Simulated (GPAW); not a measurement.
Crystal: Mn3Al.

```
CELL_PARAMETERS angstrom
0.00000 2.85803 2.85803
2.85803 0.00000 2.85803
2.85803 2.85803 0.00000
ATOMIC_POSITIONS crystal
Mn 0.00000 0.00000 0.00000
Mn 0.25000 0.25000 0.25000
Mn 0.75000 0.75000 0.75000
Al 0.50000 0.50000 0.50000
```

The cell comes from a database or a generator and needn't be the stable form of this composition.

Base run:

* Program: GPAW 26.7.0
* Functional: PBEsol
* Potentials or basis: PAW data sets generated in the run's folder for this functional
* Cutoff: 600 eV
* Basis: pw
* k mesh: 7 × 7 × 7
* Occupations: fermi-dirac, width 0.05 eV
* Spin: collinear spin, ferromagnetic start
* Starting moments: [4.0, 4.0, 4.0, 0.0] μB
* Hubbard terms: Mn d U = 4 eV

Its results: pressure 50.9 GPa; net moment 10.71 μB per cell; site moments Mn +3.79, +3.48; Al -0.17 μB.

**Question.** The run is repeated on the same cell with these changes: hubbard terms from Mn d U = 4 eV to none. What comes out?

**Answer.** Pressure -7.8 GPa; net moment 2.52 μB per cell; site moments Mn +0.78, +0.85; Al -0.02 μB.

Caveats: the pressure on the cell as given is tens of GPa (some runs); the U is typed as a test and isn't derived for this compound (some runs); the moment fell far below its start of 4 μB, so a state of higher moment may lie lower in energy (some runs).

Not every run made on this cell is shown here.

Wall times with 4 atoms in the input: PBEsol+U band structure, 4.3 min; PBEsol band structure, 4.6 min. They ran on one thread of Arm Neoverse V2. This isn't a like-for-like benchmark. The hosts were shared with other jobs, which can slow a run.
